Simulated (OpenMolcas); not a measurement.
# Ru⁴⁺ among point charges: CASSCF and CASPT2 levels and susceptibility, part 2 of 2

How does a field of 3 point charges split the states of Ru⁴⁺, and what χT follows?

OpenMolcas 26.06; ANO-RCC-VDZP, DKH2, active space 4 electrons in 5 orbitals (4d), orbitals: per spin and parity. Surroundings: 3 point charges of -2 e arranged as a planar triangle (D3h), 2.26 Å from the ion.

**7. CASPT2: IPEA 0.25, imaginary shift 0.1 (closed shells correlated: 4s 4p)**

a.inp

```
>>> COPY JOB001 $Project.JobIph
&CASPT2
Multistate=5 1 2 3 4 5
NoMult
Frozen=14
IPEA=0.25
Imaginary=0.1
MaxIter=60
WThr=0.0 0.3 0.05
PrWF=0.5
NoMix
>>> COPY JOB002 $Project.JobIph
&CASPT2
Multistate=45 1 2 3 4 5 6 7 8 9 10 11 12 13 14 15 16 17 18 19 20 21 22
23 24 25 26 27 28 29 30 31 32 33 34 35 36 37 38 39 40 41 42 43 44 45
NoMult
Frozen=14
IPEA=0.25
Imaginary=0.1
MaxIter=60
WThr=0.0 0.3 0.05
PrWF=0.5
NoMix
>>> COPY JOB003 $Project.JobIph
&CASPT2
Multistate=50 1 2 3 4 5 6 7 8 9 10 11 12 13 14 15 16 17 18 19 20 21 22
23 24 25 26 27 28 29 30 31 32 33 34 35 36 37 38 39 40 41 42 43 44 45 46
47 48 49 50
NoMult
Frozen=14
IPEA=0.25
Imaginary=0.1
MaxIter=60
WThr=0.0 0.3 0.05
PrWF=0.5
NoMix
```

Log:

```text
Orbital specifications:
      -----------------------

      Symmetry species                           1
                                                 a
      Frozen orbitals                           14
      Inactive orbitals                          4
      Active orbitals                            5
      Secondary orbitals                        20
      Deleted orbitals                           0
      Number of basis functions                 43
Type of calculation                        SS-CASPT2
      Fock operator                              state-specific
      IPEA shift                                 0.25
      Real shift                                 0.00
      Imaginary shift                            0.10
      The input orbitals will be transformed to quasi-canonical
Reference energy:       -4529.5718119887
      E2 (Non-variational):      -0.2190876018
      Shift correction:          -0.0000978317
      E2 (Variational):          -0.2191854335
      Total energy:           -4529.7909974222
      Residual norm:              0.0000001250
      Reference weight:           0.95705
      Contributions to the CASPT2 correlation energy
      Active & Virtual Only:         -0.0305505498
      One Inactive Excited:          -0.1087373357
      Two Inactive Excited:          -0.0797997163
Reference energy:       -4529.5718119840
      E2 (Non-variational):      -0.2200633126
      Shift correction:          -0.0000997363
      E2 (Variational):          -0.2201630489
      Total energy:           -4529.7919750329
      Residual norm:              0.0000001458
      Reference weight:           0.95660
      Contributions to the CASPT2 correlation energy
      Active & Virtual Only:         -0.0309877093
      One Inactive Excited:          -0.1092423779
      Two Inactive Excited:          -0.0798332254
::    CASPT2 Root  1     Total energy:  -4529.79099742
::    CASPT2 Root  2     Total energy:  -4529.79197503
::    CASPT2 Root  3     Total energy:  -4529.75456213
::    CASPT2 Root  4     Total energy:  -4529.75456199
::    CASPT2 Root  5     Total energy:  -4529.74638130
Orbital specifications:
      -----------------------

      Symmetry species                           1
                                                 a
      Frozen orbitals                           14
      Inactive orbitals                          4
      Active orbitals                            5
      Secondary orbitals                        20
      Deleted orbitals                           0
      Number of basis functions                 43
Type of calculation                        SS-CASPT2
      Fock operator                              state-specific
      IPEA shift                                 0.25
      Real shift                                 0.00
      Imaginary shift                            0.10
      The input orbitals will be transformed to quasi-canonical
Reference energy:       -4529.4779499490
      E2 (Non-variational):      -0.2254156040
      Shift correction:          -0.0001085565
      E2 (Variational):          -0.2255241605
      Total energy:           -4529.7034741096
      Residual norm:              0.0000000846
      Reference weight:           0.95486
      Contributions to the CASPT2 correlation energy
      Active & Virtual Only:         -0.0302352685
      One Inactive Excited:          -0.1172694401
      Two Inactive Excited:          -0.0779108954
Reference energy:       -4529.4779220874
      E2 (Non-variational):      -0.2254260194
      Shift correction:          -0.0001085499
      E2 (Variational):          -0.2255345694
      Total energy:           -4529.7034566568
      Residual norm:              0.0000000844
      Reference weight:           0.95486
      Contributions to the CASPT2 correlation energy
      Active & Virtual Only:         -0.0302446536
      One Inactive Excited:          -0.1172658437
      Two Inactive Excited:          -0.0779155222
::    CASPT2 Root  1     Total energy:  -4529.70347411
::    CASPT2 Root  2     Total energy:  -4529.70345666
::    CASPT2 Root  3     Total energy:  -4529.70279477
::    CASPT2 Root  4     Total energy:  -4529.70279461
::    CASPT2 Root  5     Total energy:  -4529.70237220
::    CASPT2 Root  6     Total energy:  -4529.70120960
::    CASPT2 Root  7     Total energy:  -4529.70124700
::    CASPT2 Root  8     Total energy:  -4529.69944763
::    CASPT2 Root  9     Total energy:  -4529.69947608
::    CASPT2 Root 10     Total energy:  -4529.69244301
::    CASPT2 Root 11     Total energy:  -4529.69244247
::    CASPT2 Root 12     Total energy:  -4529.69179685
::    CASPT2 Root 13     Total energy:  -4529.68786462
::    CASPT2 Root 14     Total energy:  -4529.68765150
::    CASPT2 Root 15     Total energy:  -4529.68552472
::    CASPT2 Root 16     Total energy:  -4529.68548224
::    CASPT2 Root 17     Total energy:  -4529.68191861
::    CASPT2 Root 18     Total energy:  -4529.67882785
::    CASPT2 Root 19     Total energy:  -4529.67882572
::    CASPT2 Root 20     Total energy:  -4529.67053970
::    CASPT2 Root 21     Total energy:  -4529.67054019
::    CASPT2 Root 22     Total energy:  -4529.66920203
::    CASPT2 Root 23     Total energy:  -4529.66859877
::    CASPT2 Root 24     Total energy:  -4529.66858370
::    CASPT2 Root 25     Total energy:  -4529.66523007
::    CASPT2 Root 26     Total energy:  -4529.66523060
::    CASPT2 Root 27     Total energy:  -4529.65350375
::    CASPT2 Root 28     Total energy:  -4529.65358411
::    CASPT2 Root 29     Total energy:  -4529.65445802
::    CASPT2 Root 30     Total energy:  -4529.65440118
Orbital specifications:
      -----------------------

      Symmetry species                           1
                                                 a
      Frozen orbitals                           14
      Inactive orbitals                          4
      Active orbitals                            5
      Secondary orbitals                        20
      Deleted orbitals                           0
      Number of basis functions                 43
Type of calculation                        SS-CASPT2
      Fock operator                              state-specific
      IPEA shift                                 0.25
      Real shift                                 0.00
      Imaginary shift                            0.10
      The input orbitals will be transformed to quasi-canonical
Reference energy:       -4529.4424172348
      E2 (Non-variational):      -0.2250540169
      Shift correction:          -0.0001062869
      E2 (Variational):          -0.2251603038
      Total energy:           -4529.6675775387
      Residual norm:              0.0000000476
      Reference weight:           0.95515
      Contributions to the CASPT2 correlation energy
      Active & Virtual Only:         -0.0275334883
      One Inactive Excited:          -0.1232688957
      Two Inactive Excited:          -0.0742516330
Reference energy:       -4529.4405217488
      E2 (Non-variational):      -0.2257796966
      Shift correction:          -0.0001077545
      E2 (Variational):          -0.2258874511
      Total energy:           -4529.6664091999
      Residual norm:              0.0000000468
      Reference weight:           0.95489
      Contributions to the CASPT2 correlation energy
      Active & Virtual Only:         -0.0276285008
      One Inactive Excited:          -0.1237424285
      Two Inactive Excited:          -0.0744087673
::    CASPT2 Root  1     Total energy:  -4529.66757754
::    CASPT2 Root  2     Total energy:  -4529.66640920
::    CASPT2 Root  3     Total energy:  -4529.66641092
::    CASPT2 Root  4     Total energy:  -4529.66145371
::    CASPT2 Root  5     Total energy:  -4529.66138684
::    CASPT2 Root  6     Total energy:  -4529.65750422
::    CASPT2 Root  7     Total energy:  -4529.65748027
::    CASPT2 Root  8     Total energy:  -4529.65806013
::    CASPT2 Root  9     Total energy:  -4529.65806987
::    CASPT2 Root 10     Total energy:  -4529.65760273
::    CASPT2 Root 11     Total energy:  -4529.64969764
::    CASPT2 Root 12     Total energy:  -4529.64986129
::    CASPT2 Root 13     Total energy:  -4529.64969186
::    CASPT2 Root 14     Total energy:  -4529.64969024
::    CASPT2 Root 15     Total energy:  -4529.64510699
::    CASPT2 Root 16     Total energy:  -4529.64507467
::    CASPT2 Root 17     Total energy:  -4529.63189592
::    CASPT2 Root 18     Total energy:  -4529.63192983
::    CASPT2 Root 19     Total energy:  -4529.62930173
::    CASPT2 Root 20     Total energy:  -4529.62930170
::    CASPT2 Root 21     Total energy:  -4529.62062240
::    CASPT2 Root 22     Total energy:  -4529.62028317
::    CASPT2 Root 23     Total energy:  -4529.63159290
::    CASPT2 Root 24     Total energy:  -4529.62114942
::    CASPT2 Root 25     Total energy:  -4529.62114980
::    CASPT2 Root 26     Total energy:  -4529.62211742
::    CASPT2 Root 27     Total energy:  -4529.62207610
::    CASPT2 Root 28     Total energy:  -4529.61727889
::    CASPT2 Root 29     Total energy:  -4529.60841386
::    CASPT2 Root 30     Total energy:  -4529.60132148
```

Time for this run: 9.9 s (1 thread of Arm Neoverse V1, shared host).

SS-CASPT2: lowest energy less the reference's lowest, -0.2197 hartree; reference weights 0.947 to 0.957.

States without spin-orbit coupling:

| state | degeneracy | E (cm-1) | free-ion L (%) |
| --- | --- | --- | --- |
| 5E | 2 | 0 | D (100) |
| 5E | 2 | 8104 | D (100) |
| 5A1 | 1 | 9899 | D (100) |
| 3A2 | 1 | 19316 | H (66) |
| 3A1 | 1 | 19320 | H (66) |
| 3E | 2 | 19466 | H (71) |
| 3A2 | 1 | 19558 | H (79) |
| 3E | 2 | 19809 | H (75) |
| 3E | 2 | 20197 | H (64) |
| 3E | 2 | 21738 | P (30) |
| 3A2 | 1 | 21879 | P (91) |
| 3E | 2 | 22766 | F (74) |
| 3A2 | 1 | 23256 | F (86) |
| 3A1 | 1 | 23265 | F (86) |
| 3A1 | 1 | 24047 | G (74) |
| 3E | 2 | 24726 | G (46) |
| 3E | 2 | 26545 | H (100) |
| 3A2 | 1 | 26838 | F (76) |
| 3E | 2 | 26972 | G (67) |
| 1A1 | 1 | 27195 | I (93) |
| 1E | 2 | 27451 | I (92) |
| 3E | 2 | 27710 | F (48) |
| 1E | 2 | 28546 | I (90) |
| 1E | 2 | 29283 | G (71) |

With spin-orbit coupling:

```csv
E (cm-1),Degeneracy,Label,2S+1,g
0,1,A1,5,
22,1,A2,5,
770,2,E,5,0.00 0.00 0.03
1510,2,E,5,0.00 0.00 4.01
2220,1,A1,5,
2220,1,A2,5,
2910,2,E,5,0.00 0.00 11.98
8410,1,A1,5,
8480,2,E,5,0.00 0.00 5.05
9380,1,A2,5,
9440,2,E,5,0.00 0.00 3.06
9670,2,E,5,0.00 0.00 6.29
10350,2,,5,0.00 0.00 9.96
11760,2,E,5,0.00 0.00 7.65
11960,2,E,5,0.00 0.00 3.83
12010,1,A1,5,
19110,2,E,3,0.00 0.00 2.24
19370,1,A1,3,
19640,2,E,3,0.00 0.00 0.91
20020,1,A1,3,
20020,1,A2,3,
20280,1,A1,3,
20480,1,A2,3,
20680,2,E,3,0.00 0.00 2.52
```

Powder χT (cm³ K/mol): 0.06 at 2 K, 0.16 at 5 K, 0.30 at 10 K, 0.44 at 20 K, 0.56 at 50 K, 0.66 at 100 K, 0.74 at 150 K, 0.83 at 200 K, 0.91 at 250 K, 0.98 at 300 K.

**8. The methods side by side**

A. CASSCF
B. SS-CASPT2, IPEA 0.25, imaginary shift 0.1 (closed shells correlated: 4s 4p)

| method | ground state | first state of that spin (cm-1) | first gap with spin-orbit (cm-1) | χT at 300 K |
| --- | --- | --- | --- | --- |
| A | 5E | 5E 7976 | 18.1 | 0.99 |
| B | 5E | 5E 8104 | 22.4 | 0.98 |

**9. Results**

What follows sums up all 2 parts.

```
                                            quantity                                                                        value
                                              method  SS-CASPT2, IPEA 0.25, imaginary shift 0.1 (closed shells correlated: 4s 4p)
                              spin-free ground state                                               5E, 2-fold in its orbital part
first state of the same spin within the active space                                                              5E at 8100 cm⁻¹
                                        lowest level                                                                    1-fold A1
                                          next level                                                                    22.4 cm⁻¹
                                         χT at 300 K                                                               0.98 cm³ K/mol
                           effective moment at 300 K                                                                      2.80 μB
```

Cost by method:

| method | time of its own steps | time with the reference |
| --- | --- | --- |
| A. CASSCF | 30 s | 30 s |
| B. SS-CASPT2, IPEA 0.25, imaginary shift 0.1, +4s 4p | 9.9 s | 40 s |

Times are of one thread on a shared host.

In words: The spin-free ground state (5E) comes to 100 % from free-ion D terms and keeps the highest spin of the shell. χT at 300 K is 0.98, against 3.01 cm³ K/mol for the spin alone, so spin-orbit coupling lowers it. An active space of the d shell alone favours high spin; real ions in strong fields can be low spin. CASPT2 does not keep the components of a term degenerate, and the means are used. The field of point charges can differ much from that of real complexes. With metal d orbitals alone active, the gaps between spin states are rough; where two lie within a few thousand cm-1, their order is open. This is an electrostatic model: the charges have no orbitals.
